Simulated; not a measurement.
# Mg3SnN2: what a guessed cell relaxes into, part 2 of 2

Aim: relax a trial structure of Mg3SnN2 and see where it ends.

DFT PBE, scalar-relativistic, plane waves, PAW. The steps go on from the part before.

### Step 4. Coarse relaxation, continued

The end of the coarse run is made exact in the group found at a tolerance of 0.06 Å and reduced to its primitive cell.

input.yaml reads:

```yaml
crystal:
  lattice:
    - [3.6918798748, 0.0, 0.0]
    - [0.0, 3.6918798748, 0.0]
    - [0.0, 0.0, 6.6188769774]
  atoms:
    - { symbol: Mg, position: [0.5, 0.5, 0.0] }
    - { symbol: Mg, position: [0.0, 0.5, 0.3790341798] }
    - { symbol: Mg, position: [0.5, 0.0, 0.6209658202] }
    - { symbol: Sn, position: [0.0, 0.0, 0.0] }
    - { symbol: "N", position: [0.0, 0.5, 0.6930190942] }
    - { symbol: "N", position: [0.5, 0.0, 0.3069809058] }
basis:
  ecutwfc: 420
kpoints:
  mp_grid: { grid: [6, 6, 4] }
hamiltonian:
  xc: pbe
scf:
  occupations: { method: gaussian, width: 0.1 }
  lower_state_search: "off"
output:
  forces: true
  stress: true
  eigenvalues: true
relax:
  adjacent_minimum: "off"
  f_tol: 0.04
  max_steps: 70
  cell: { stress_tol: 0.4 }
```

Started as:

```
$ dft run input.yaml --threads 1 --pin off --max-ram 2560MiB --backend cpu --events-out ev --progress --plain --runs-dir out
```

The program printed (excerpt; [...] marks lines left out):

```text
[...]
relax step   4: F+E_penalty+E_count = -12561.62080541 eV  Δ(F+E_penalty+E_count) = -2.436e-4 eV  max|allowed force component| = 4.860e-3 eV/Å  Δτ_max = 0.0000 Å  P = -0.080 GPa  Ω = 90.424 Å³  stress off target by 9.80e-2 GPa  SCF on the basis re-selected at this cell (its energy is not [...]
SCF converged after 6 iterations
Free energy (F): -12561.620805 eV
[...]
E sigma→0 (E₀):  -12561.616353 eV
Entropy (-TS):   -0.008905 eV (-1.484 meV/atom)
Fermi energy:    8.837964 eV
[...]
--- Forces (eV/Å), atoms counted from 1 ---
  atom   1  Mg    -0.00000000     0.00000000     0.00000000
  atom   2  Mg     0.00000000    -0.00000000    -0.00486038
  atom   3  Mg     0.00000000    -0.00000000     0.00486038
  atom   4  Sn     0.00000000     0.00000000    -0.00000000
  atom   5  N     -0.00000000    -0.00000000    -0.00311292
[...]
--- Band table (eV; the first three rows and the last of 30) ---
[...]
--- Relaxed structure (3 steps of the walk, 3 accepted, 1 SCFs on fresh bases) ---
  F+E_penalty+E_count = -12561.62080541 eV   max|allowed force component| = 4.860e-3 eV/Å   (the final SCF, on the basis selected at the relaxed cell)
  cell:  # Å, volume = 90.4237 Å³
    - [3.6894527648904636, -4.75608372469379e-34, -5.742114203748919e-19]
    - [-4.75608372469379e-34, 3.6894527648904636, 1.2682889932516774e-33]
    - [-1.029457858697371e-18, 2.273814182152423e-33, 6.642912990290995]
  atoms:
    - { symbol: Mg, position: [0.5, 0.5, -4.36812136434417e-20] }
    - { symbol: Mg, position: [7.662149998174783e-21, 0.5, 0.3788802000309963] }
    - { symbol: Mg, position: [0.5, -4.347220588832587e-36, 0.6211197999690038] }
    - { symbol: Sn, position: [-8.346663530558426e-34, -3.6951375005076368e-34, -4.368121364344172e-20] }
    - { symbol: N, position: [6.960344095429244e-20, 0.5, 0.6916203325257233] }
    - { symbol: N, position: [0.5, 3.869026324060938e-34, 0.308379667474277] }
```

Run time: 32 s. Hardware: 1 thread of Intel Xeon Platinum 8259CL at 2.50GHz (Skylake/Cascade Lake), shared host; peak memory 0.43 GiB.

### Step 5. Relaxation on the finer mesh

The end of the coarse run is made exact in the group found at a tolerance of 0.06 Å and reduced to its primitive cell.

input.yaml reads:

```yaml
crystal:
  lattice:
    - [3.6894527649, 0.0, 0.0]
    - [0.0, 3.6894527649, 0.0]
    - [0.0, 0.0, 6.6429129903]
  atoms:
    - { symbol: Mg, position: [0.5, 0.5, 0.0] }
    - { symbol: Mg, position: [0.0, 0.5, 0.3788802] }
    - { symbol: Mg, position: [0.5, 0.0, 0.6211198] }
    - { symbol: Sn, position: [0.0, 0.0, 0.0] }
    - { symbol: "N", position: [0.0, 0.5, 0.6916203325] }
    - { symbol: "N", position: [0.5, 0.0, 0.3083796675] }
basis:
  ecutwfc: 420
kpoints:
  mp_grid: { grid: [10, 10, 6] }
hamiltonian:
  xc: pbe
scf:
  occupations: { method: gaussian, width: 0.1 }
output:
  forces: true
  stress: true
  eigenvalues: true
relax:
  adjacent_minimum: "off"
  f_tol: 0.01
  max_steps: 80
  cell: { stress_tol: 0.05 }
```

Started as:

```
$ dft run input.yaml --threads 1 --pin off --max-ram 2560MiB --backend cpu --events-out ev --progress --plain --runs-dir out
```

The program printed:

```text
Warning: RAYON_NUM_THREADS=1 ignored (pool sized by the plan → 1); use --threads N
[... 10 set-up lines as earlier in the session ...]
Crystal: 6 atoms, lattice volume = 90.424 Å³
Basis set: ecut = 420 eV, 1775 PW (Γ), exchange–correlation on 50×50×90 points (8 copies of the dense FFT grid, shifted against one another)
Bands: 33, of which v1, the nominal top of the filled ones, is band 27 counted from 1 (26 counted from 0)
[... 2 set-up lines as earlier in the session ...]
k-points: 84 of 600 (time reversal used)
[... 10 set-up lines as earlier in the session ...]
SCF iter   1: F=—  HF=-12561.606662 eV  |F-HF|=—  |Δ(HF+E_count)|=         —  Δρ=4.66e-3  dr2=1.91e-2  ethr=1.77e-3  ⟨swp⟩=6.8  Hψ=12285  notcnv=0
preconditioner: auto → Kerker (q_TF=auto, 2.504 Å⁻¹)  [metal: Δε(μ)=0.004 eV  Ē_g=8.663 eV  σ=0.100 eV  W_gap=0.02  n_scr=20 (ndim 8)  ℏωp=17.5 eV  f_vac=0.000  D(μ)=1.79/eV (n_scr^D=8)]
SCF iter   2: F=—  HF=-12561.604835 eV  |F-HF|=—  |Δ(HF+E_count)|=   1.83e-3  Δρ=2.55e-3  dr2=8.86e-3  ethr=3.53e-5  ⟨swp⟩=1.6  Hψ=3816  notcnv=0
SCF iter   3: F=—  HF=-12561.603341 eV  |F-HF|=—  |Δ(HF+E_count)|=   1.49e-3  Δρ=5.65e-4  dr2=7.22e-4  ethr=1.64e-5  ⟨swp⟩=2.0  Hψ=2994  notcnv=0
SCF iter   4: F=—  HF=-12561.603184 eV  |F-HF|=—  |Δ(HF+E_count)|=   1.58e-4  Δρ=2.11e-4  dr2=6.91e-5  ethr=1.34e-6  ⟨swp⟩=2.0  Hψ=3456  notcnv=0
SCF iter   5: F=—  HF=-12561.603221 eV  |F-HF|=—  |Δ(HF+E_count)|=   3.69e-5  Δρ=8.30e-5  dr2=8.89e-6  ethr=1.28e-7  ⟨swp⟩=2.0  Hψ=4766  notcnv=0
SCF iter   6: F=—  HF=-12561.603220 eV  |F-HF|=—  |Δ(HF+E_count)|=   4.91e-7  Δρ=2.78e-5  dr2=7.47e-7  ethr=1.65e-8  ⟨swp⟩=2.0  Hψ=3132  notcnv=0
SCF iter   7: F=-12561.603220 eV  HF=-12561.603220 eV  |F-HF|=2.92e-8  |Δ(HF+E_count)|=   4.74e-9  Δρ=6.97e-6  dr2=6.10e-8  ethr=1.85e-10  ⟨swp⟩=9.3  Hψ=13316  notcnv=0
SCF 1 converged in 7 iterations: F = -12561.603220 eV  dr2 = 6.10e-8
relax step   1: F+E_penalty+E_count = -12561.60322015 eV  Δ(F+E_penalty+E_count) = +0.000e0 eV  max|allowed force component| = 3.279e-2 eV/Å  Δτ_max = 0.0000 Å  P = -0.023 GPa  Ω = 90.424 Å³  (7 SCF iters, dr2 threshold 1.00e-7 eV, accepted)
Crystal: 6 atoms, lattice volume = 90.438 Å³
[... 2 set-up lines as earlier in the session ...]
iter 1 solved again at ethr=1.99e-6 eV; its pass at ethr=3.10e-3 eV (dr2=1.08e-3 eV) is discarded
SCF iter   1: F=—  HF=-12561.603115 eV  |F-HF|=—  |Δ(HF+E_count)|=         —  Δρ=9.63e-4  dr2=1.08e-3  ethr=1.99e-6  ⟨swp⟩=2.0  Hψ=11408  notcnv=0
preconditioner: auto → Kerker (q_TF=auto, 2.504 Å⁻¹)  [metal: Δε(μ)=0.013 eV  Ē_g=8.664 eV  σ=0.100 eV  W_gap=0.07  n_scr=20 (ndim 8)  ℏωp=17.5 eV  f_vac=0.000  D(μ)=1.75/eV (n_scr^D=6)]
SCF iter   2: F=—  HF=-12561.603031 eV  |F-HF|=—  |Δ(HF+E_count)|=   8.41e-5  Δρ=5.17e-4  dr2=4.01e-4  ethr=1.99e-6  ⟨swp⟩=1.0  Hψ=2772  notcnv=0
SCF iter   3: F=—  HF=-12561.602988 eV  |F-HF|=—  |Δ(HF+E_count)|=   4.31e-5  Δρ=7.18e-5  dr2=2.21e-5  ethr=7.43e-7  ⟨swp⟩=2.0  Hψ=3119  notcnv=0
SCF iter   4: F=—  HF=-12561.603069 eV  |F-HF|=—  |Δ(HF+E_count)|=   8.14e-5  Δρ=2.54e-5  dr2=1.59e-6  ethr=4.09e-8  ⟨swp⟩=2.0  Hψ=3351  notcnv=0
SCF iter   5: F=—  HF=-12561.603069 eV  |F-HF|=—  |Δ(HF+E_count)|=   2.29e-7  Δρ=8.98e-6  dr2=1.21e-7  ethr=2.94e-9  ⟨swp⟩=2.5  Hψ=4283  notcnv=0
SCF iter   6: F=-12561.603069 eV  HF=-12561.603069 eV  |F-HF|=5.90e-9  |Δ(HF+E_count)|=   3.56e-8  Δρ=3.23e-6  dr2=1.24e-8  ethr=1.24e-10  ⟨swp⟩=5.0  Hψ=10085  notcnv=0
SCF 2 converged in 6 iterations: F = -12561.603069 eV  dr2 = 1.24e-8
relax step   2: F+E_penalty+E_count = -12561.60306875 eV  Δ(F+E_penalty+E_count) = +1.514e-4 eV  max|allowed force component| = 4.492e-2 eV/Å  Δτ_max = 0.0107 Å  P = -0.086 GPa  Ω = 90.438 Å³  energy of the carried Pulay correction = -1.928e-5 eV  (6 SCF iters, dr2 threshold 6.72e-8 eV, rejected (line search))
Crystal: 6 atoms, lattice volume = 90.407 Å³
iter 1 solved again at ethr=8.72e-7 eV; its pass at ethr=3.10e-3 eV (dr2=4.71e-4 eV) is discarded
SCF iter   1: F=—  HF=-12561.603576 eV  |F-HF|=—  |Δ(HF+E_count)|=         —  Δρ=5.98e-4  dr2=4.72e-4  ethr=8.72e-7  ⟨swp⟩=2.0  Hψ=11151  notcnv=0
preconditioner: auto → Kerker (q_TF=auto, 2.504 Å⁻¹)  [metal: Δε(μ)=0.011 eV  Ē_g=8.676 eV  σ=0.100 eV  W_gap=0.06  n_scr=20 (ndim 8)  ℏωp=17.5 eV  f_vac=0.000  D(μ)=1.72/eV (n_scr^D=6)]
SCF iter   2: F=—  HF=-12561.603534 eV  |F-HF|=—  |Δ(HF+E_count)|=   4.18e-5  Δρ=3.24e-4  dr2=1.76e-4  ethr=8.72e-7  ⟨swp⟩=1.0  Hψ=2772  notcnv=0
SCF iter   3: F=—  HF=-12561.603511 eV  |F-HF|=—  |Δ(HF+E_count)|=   2.27e-5  Δρ=4.64e-5  dr2=8.49e-6  ethr=3.25e-7  ⟨swp⟩=2.0  Hψ=3101  notcnv=0
SCF iter   4: F=—  HF=-12561.603579 eV  |F-HF|=—  |Δ(HF+E_count)|=   6.79e-5  Δρ=1.89e-5  dr2=7.36e-7  ethr=1.57e-8  ⟨swp⟩=2.0  Hψ=4208  notcnv=0
SCF iter   5: F=—  HF=-12561.603581 eV  |F-HF|=—  |Δ(HF+E_count)|=   1.65e-6  Δρ=7.50e-6  dr2=9.61e-8  ethr=1.36e-9  ⟨swp⟩=2.0  Hψ=4707  notcnv=0
SCF iter   6: F=—  HF=-12561.603581 eV  |F-HF|=—  |Δ(HF+E_count)|=   2.31e-8  Δρ=2.36e-6  dr2=7.48e-9  ethr=1.78e-10  ⟨swp⟩=2.0  Hψ=5048  notcnv=0
SCF iter   7: F=—  HF=-12561.603581 eV  |F-HF|=—  |Δ(HF+E_count)|=  5.51e-10  Δρ=6.41e-7  dr2=6.21e-10  ethr=1.39e-11  ⟨swp⟩=2.0  Hψ=3358  notcnv=0
SCF iter   8: F=-12561.603581 eV  HF=-12561.603581 eV  |F-HF|=9.09e-12  |Δ(HF+E_count)|=  1.20e-10  Δρ=1.64e-7  dr2=3.12e-11  ethr=1.00e-12  ⟨swp⟩=3.2  Hψ=10636  notcnv=0
SCF 3 converged in 8 iterations: F = -12561.603581 eV  dr2 = 3.12e-11
relax step   3: F+E_penalty+E_count = -12561.60358088 eV  Δ(F+E_penalty+E_count) = -3.607e-4 eV  max|allowed force component| = 3.616e-3 eV/Å  Δτ_max = 0.0053 Å  P = -0.032 GPa  Ω = 90.407 Å³  energy of the carried Pulay correction = +2.269e-5 eV  (8 SCF iters, accepted)
Crystal: 6 atoms, lattice volume = 90.331 Å³
iter 1 solved again at ethr=1.70e-8 eV; its pass at ethr=3.10e-3 eV (dr2=9.17e-6 eV) is discarded
SCF iter   1: F=—  HF=-12561.603639 eV  |F-HF|=—  |Δ(HF+E_count)|=         —  Δρ=1.23e-4  dr2=1.14e-5  ethr=1.70e-8  ⟨swp⟩=3.0  Hψ=14790  notcnv=0
preconditioner: auto → Kerker (q_TF=auto, 2.504 Å⁻¹)  [metal: Δε(μ)=0.013 eV  Ē_g=8.677 eV  σ=0.100 eV  W_gap=0.07  n_scr=20 (ndim 8)  ℏωp=17.5 eV  f_vac=0.000  D(μ)=1.71/eV (n_scr^D=6)]
SCF iter   2: F=—  HF=-12561.603714 eV  |F-HF|=—  |Δ(HF+E_count)|=   7.52e-5  Δρ=7.14e-5  dr2=5.25e-6  ethr=1.70e-8  ⟨swp⟩=2.0  Hψ=4179  notcnv=0
SCF iter   3: F=—  HF=-12561.603714 eV  |F-HF|=—  |Δ(HF+E_count)|=   5.45e-7  Δρ=1.32e-5  dr2=4.31e-7  ethr=9.73e-9  ⟨swp⟩=2.1  Hψ=3284  notcnv=0
SCF iter   4: F=—  HF=-12561.603714 eV  |F-HF|=—  |Δ(HF+E_count)|=   8.16e-8  Δρ=4.84e-6  dr2=5.20e-8  ethr=7.98e-10  ⟨swp⟩=2.2  Hψ=3620  notcnv=0
iter 5 did not close the SCF: its close was put off for the readings that it lacked (scf_convergence_deferred on its scf_iter line)
SCF iter   5: F=-12561.603714 eV  HF=-12561.603714 eV  |F-HF|=7.24e-9  |Δ(HF+E_count)|=   1.34e-8  Δρ=1.96e-6  dr2=9.26e-9  ethr=9.62e-11  ⟨swp⟩=2.4  Hψ=4954  notcnv=0
SCF iter   6: F=-12561.603714 eV  HF=-12561.603714 eV  |F-HF|=4.80e-10  |Δ(HF+E_count)|=   2.08e-9  Δρ=6.72e-7  dr2=7.89e-10  ethr=1.72e-11  ⟨swp⟩=2.2  Hψ=10244  notcnv=0
SCF 4 converged in 6 iterations: F = -12561.603714 eV  dr2 = 7.89e-10
relax step   4: F+E_penalty+E_count = -12561.60371377 eV  Δ(F+E_penalty+E_count) = -1.329e-4 eV  max|allowed force component| = 1.876e-3 eV/Å  Δτ_max = 0.0014 Å  P = +0.023 GPa  Ω = 90.331 Å³  energy of the carried Pulay correction = +1.237e-4 eV  (6 SCF iters, dr2 threshold 1.06e-8 eV, accepted)
[... 1 set-up line as earlier in the session ...]
iter 1 solved again at ethr=7.81e-8 eV; its pass at ethr=3.10e-3 eV (dr2=4.22e-5 eV) is discarded
SCF iter   1: F=—  HF=-12561.603489 eV  |F-HF|=—  |Δ(HF+E_count)|=         —  Δρ=1.49e-5  dr2=2.43e-8  ethr=7.81e-8  ⟨swp⟩=3.8  Hψ=20002  notcnv=0
SCF iter   2: F=—  HF=-12561.603565 eV  |F-HF|=—  |Δ(HF+E_count)|=   7.57e-5  Δρ=7.54e-6  dr2=4.65e-9  ethr=4.50e-11  ⟨swp⟩=3.0  Hψ=6491  notcnv=0
SCF iter   3: F=—  HF=-12561.603565 eV  |F-HF|=—  |Δ(HF+E_count)|=   1.15e-7  Δρ=4.03e-6  dr2=1.51e-9  ethr=8.62e-12  ⟨swp⟩=2.0  Hψ=3609  notcnv=0
SCF iter   4: F=—  HF=-12561.603565 eV  |F-HF|=—  |Δ(HF+E_count)|=   4.31e-8  Δρ=3.71e-7  dr2=9.91e-11  ethr=2.80e-12  ⟨swp⟩=2.0  Hψ=3621  notcnv=0
iter 5 did not close the SCF: its close was put off for the readings that it lacked (scf_convergence_deferred on its scf_iter line)
SCF iter   5: F=-12561.603565 eV  HF=-12561.603565 eV  |F-HF|=1.46e-11  |Δ(HF+E_count)|=  7.64e-11  Δρ=1.12e-7  dr2=2.79e-11  ethr=1.00e-12  ⟨swp⟩=1.0  Hψ=2772  notcnv=0
iter 6 did not close the SCF: its close was put off for the readings that it lacked (scf_convergence_deferred on its scf_iter line)
SCF iter   6: F=-12561.603565 eV  HF=-12561.603565 eV  |F-HF|=5.46e-12  |Δ(HF+E_count)|=    0.00e0  Δρ=3.51e-8  dr2=3.02e-12  ethr=1.00e-12  ⟨swp⟩=1.0  Hψ=2772  notcnv=0
iter 7 did not close the SCF: its close was put off for the readings that it lacked (scf_convergence_deferred on its scf_iter line)
SCF iter   7: F=-12561.603565 eV  HF=-12561.603565 eV  |F-HF|=0.00e0  |Δ(HF+E_count)|=    0.00e0  Δρ=2.63e-8  dr2=3.31e-13  ethr=1.00e-12  ⟨swp⟩=1.0  Hψ=2772  notcnv=0
iter 8 did not close the SCF: its close was put off for the readings that it lacked (scf_convergence_deferred on its scf_iter line)
SCF iter   8: F=-12561.603565 eV  HF=-12561.603565 eV  |F-HF|=1.82e-12  |Δ(HF+E_count)|=  1.82e-12  Δρ=1.49e-8  dr2=9.37e-14  ethr=1.00e-12  ⟨swp⟩=1.0  Hψ=2772  notcnv=0
SCF iter   9: F=-12561.603565 eV  HF=-12561.603565 eV  |F-HF|=0.00e0  |Δ(HF+E_count)|=  1.82e-12  Δρ=5.25e-9  dr2=1.11e-14  ethr=1.00e-12  ⟨swp⟩=2.0  Hψ=6420  notcnv=0
SCF 5 converged in 9 iterations: F = -12561.603565 eV  dr2 = 1.11e-14
relax step   5: F+E_penalty+E_count = -12561.60356492 eV  Δ(F+E_penalty+E_count) = +1.489e-4 eV  max|allowed force component| = 1.888e-3 eV/Å  Δτ_max = 0.0000 Å  P = +0.021 GPa  Ω = 90.331 Å³  stress off target by 3.99e-2 GPa  SCF on the basis re-selected at this cell (its energy is not comparable with the rows above)  (9 SCF iters)
basis re-selected at this cell: Δ(F+E_penalty+E_count) = +1.489e-4 eV, ΔP = -0.002 GPa vs the last step (what re-selecting the basis moved, of the pressure what is left beyond the Pulay correction that the steps carried, after the strain that the cell walked since its last selection, with what the two solves' SCF thresholds leave and, on support functions, any second-order correction that the steps lacked; it is no measure of the basis error at this ecutwfc). This SCF's stress stands 3.99e-2 GPa from its target on what of the cell is left free (relax.cell.stress_tol is 5.00e-2 GPa) and its largest allowed force component is 1.89e-3 eV/Å (relax.f_tol is 1.00e-2 eV/Å): within both
SCF converged after 9 iterations
Free energy (F): -12561.603565 eV
Harris-Foulkes:  -12561.603565 eV  (|F-HF|=0.00e0)
Internal energy: -12561.595037 eV  (E = F + TS)
E sigma→0 (E₀):  -12561.599301 eV
Entropy (-TS):   -0.008528 eV (-1.421 meV/atom)
Fermi energy:    8.858374 eV
--- Per-component energies (eV) ---
  E_band       = -1052.918048
  E_kinetic    = 667.470555
  E_local      = -5617.538421  (includes V_loc(G=0)·N_el)
  E_nonlocal   = 345.305421
  E_hartree    = 2193.205256
  E_xc         = -590.261133
  E_vxc        = -361.648534  (∫ρ·V_xc dr)
  E_paw        = -5264.644161  (= ΣΔE_a)
  E_vpaw       = -472.917742  (= ΣTr[D̂ρ^β])
  E_aug_tail   = 0.000161  (compensation charges beyond the density's cutoff)
  E_ewald      = -4295.132714
  E_smearing   = -0.008528  (= −TS)
  E_closure    = 0.000000  (closes the sum)
  Σ components = -12561.603565   (vs F -12561.603565, Δ=0.00e0)
--- Forces (eV/Å), atoms counted from 1 ---
  atom   1  Mg     0.00000000     0.00000000    -0.00000000
  atom   2  Mg     0.00000000    -0.00000000    -0.00167868
  atom   3  Mg    -0.00000000    -0.00000000     0.00167868
  atom   4  Sn     0.00000000     0.00000000     0.00000000
  atom   5  N      0.00000000     0.00000000     0.00188750
  atom   6  N      0.00000000     0.00000000    -0.00188750
  max |Σ_I F_I| component: 1.06e-16 eV/Å
--- Stress (GPa, compression-positive) ---
        0.012005       0.000000      -0.000000
        0.000000       0.012005       0.000000
       -0.000000       0.000000       0.039856
  P = ⅓ Tr σ = 0.0213 GPa (0.213 kbar)
--- Band table (eV; the first three rows and the last of 84) ---
  k-point 0: bands = ["-67.2576", "-66.5332", "-66.5299", "-34.0305", "-34.0305", "-33.9813", "-33.3034", "-33.3034", "-33.2881", "-33.2881", "-33.2675", "-33.2567", "-12.6941", "-12.6716", "-12.6433", "-12.5773", "-12.5773", "-4.6522", "-3.7351", "-0.0778", "5.6343", "6.3720", "6.8797", "6.8797", "7.9768", "7.9768", "9.0229", "10.7766", "10.7766", "11.1435", "12.7971", "14.4083", "15.6001"]
  k-point 1: bands = ["-67.2576", "-66.5332", "-66.5299", "-34.0305", "-34.0305", "-33.9813", "-33.3034", "-33.3034", "-33.2881", "-33.2881", "-33.2674", "-33.2567", "-12.6941", "-12.6716", "-12.6433", "-12.5773", "-12.5773", "-4.6037", "-3.8114", "-0.0287", "5.4284", "6.6506", "6.9336", "6.9336", "7.8736", "7.8736", "8.9770", "10.8547", "10.8547", "11.1347", "12.8210", "14.1525", "14.4751"]
  k-point 2: bands = ["-67.2576", "-66.5332", "-66.5299", "-34.0305", "-34.0305", "-33.9813", "-33.3034", "-33.3034", "-33.2881", "-33.2881", "-33.2673", "-33.2568", "-12.6941", "-12.6716", "-12.6432", "-12.5773", "-12.5773", "-4.4669", "-4.0012", "0.0685", "5.1638", "7.0883", "7.0883", "7.1231", "7.6284", "7.6284", "8.7723", "11.0040", "11.0040", "11.2507", "12.9657", "13.2685", "13.8647"]
  k-point 83: bands = ["-67.2574", "-66.5314", "-66.5314", "-34.0340", "-34.0340", "-33.9806", "-33.3092", "-33.3074", "-33.2894", "-33.2877", "-33.2616", "-33.2616", "-12.7440", "-12.6038", "-12.6038", "-12.5969", "-12.5528", "-3.4709", "-3.4709", "2.1561", "4.6621", "4.6621", "4.8222", "5.3237", "5.9261", "8.2302", "8.2302", "8.2595", "11.2199", "11.8346", "12.0272", "12.0272", "13.8138"]
--- Relaxed structure (4 steps of the walk, 3 accepted, 1 SCFs on fresh bases) ---
  F+E_penalty+E_count = -12561.60356492 eV   max|allowed force component| = 1.888e-3 eV/Å   (the final SCF, on the basis selected at the relaxed cell)
  cell:  # Å, volume = 90.3308 Å³
    - [3.6841489457596057, 0.0, 3.9577493946926776e-35]
    - [0.0, 3.6841489457596057, 0.0]
    - [7.12598494727403e-35, 0.0, 6.655208162303403]
  atoms:
    - { symbol: Mg, position: [0.49999999999999994, 0.49999999999999994, -5.4403952707126104e-21] }
    - { symbol: Mg, position: [-2.357199823199073e-34, 0.49999999999999994, 0.3784758511967171] }
    - { symbol: Mg, position: [0.49999999999999994, 0.0, 0.6215241488032831] }
    - { symbol: Sn, position: [5.791044548343744e-35, 0.0, -5.44039527071261e-21] }
    - { symbol: N, position: [-3.344124316649204e-35, 0.49999999999999994, 0.6906122554919466] }
    - { symbol: N, position: [0.49999999999999994, 0.0, 0.30938774450805356] }
```

Run time: 1.9 min. Hardware: 1 thread of Intel Xeon Platinum 8259CL at 2.50GHz (Skylake/Cascade Lake), shared host; peak memory 0.53 GiB.

Relaxation path:

| step | E - E(step 1) (eV/cell) | largest force component (eV/Å) | pressure (GPa) | volume (Å³) |
| --- | --- | --- | --- | --- |
| 1 | 0.0000 | 0.0328 | -0.02 | 90.42 |
| 2 | 0.0002 | 0.0449 | -0.09 | 90.44 |
| 3 | -0.0004 | 0.0036 | -0.03 | 90.41 |
| 4 | -0.0005 | 0.0019 | 0.02 | 90.33 |
| 5 | -0.0003 | 0.0019 | 0.02 | 90.33 |

Step 1 is the start. Step 5 repeats the geometry before it on a plane-wave basis chosen anew for that cell, so its energy need not be comparable with the rows above. Step 2 was tried and not accepted.

|  | before | after | change |
| --- | --- | --- | --- |
| a (Å) | 3.689 | 3.684 | -0.1 % |
| b (Å) | 3.689 | 3.684 | -0.1 % |
| c (Å) | 6.643 | 6.655 | +0.2 % |
| volume (Å³/atom) | 15.07 | 15.06 | -0.1 % |
| shortest distance (Å) | 2.078 | 2.077 | 0.0 % |
| space group (0.01 Å) | P-4m2 | P-4m2 | same |

Forces and stress were held to the start's 8 operations: a distortion of lower symmetry was not tested.

### Step 6. Outcome

The summary covers parts 1 to 2. Changes of volume or cell count from the first structure of part 1.

| quantity | value |
| --- | --- |
| symmetry at the end (tolerance 0.05 Å) | space group P-4m2 (No. 115) |
| conventional cell | a = 3.684 Å, b = 3.684 Å, c = 6.655 Å, α = 90.00°, β = 90.00°, γ = 90.00° |
| volume | 15.06 Å³/atom |
| energy over the elements (uncorrected; H, N, O, F and Cl as molecules), grey Sn | +0.34 eV/atom |
| gap on the mesh | none (metal) |

What this shows: The space group P-4m2 (No. 115) is kept, and the volume per atom shrinks by 1.9 % from the first guess. With a positive formation energy it can't be a ground state. No finished test with a distortion of lower symmetry is shown, so the end may be a saddle point.
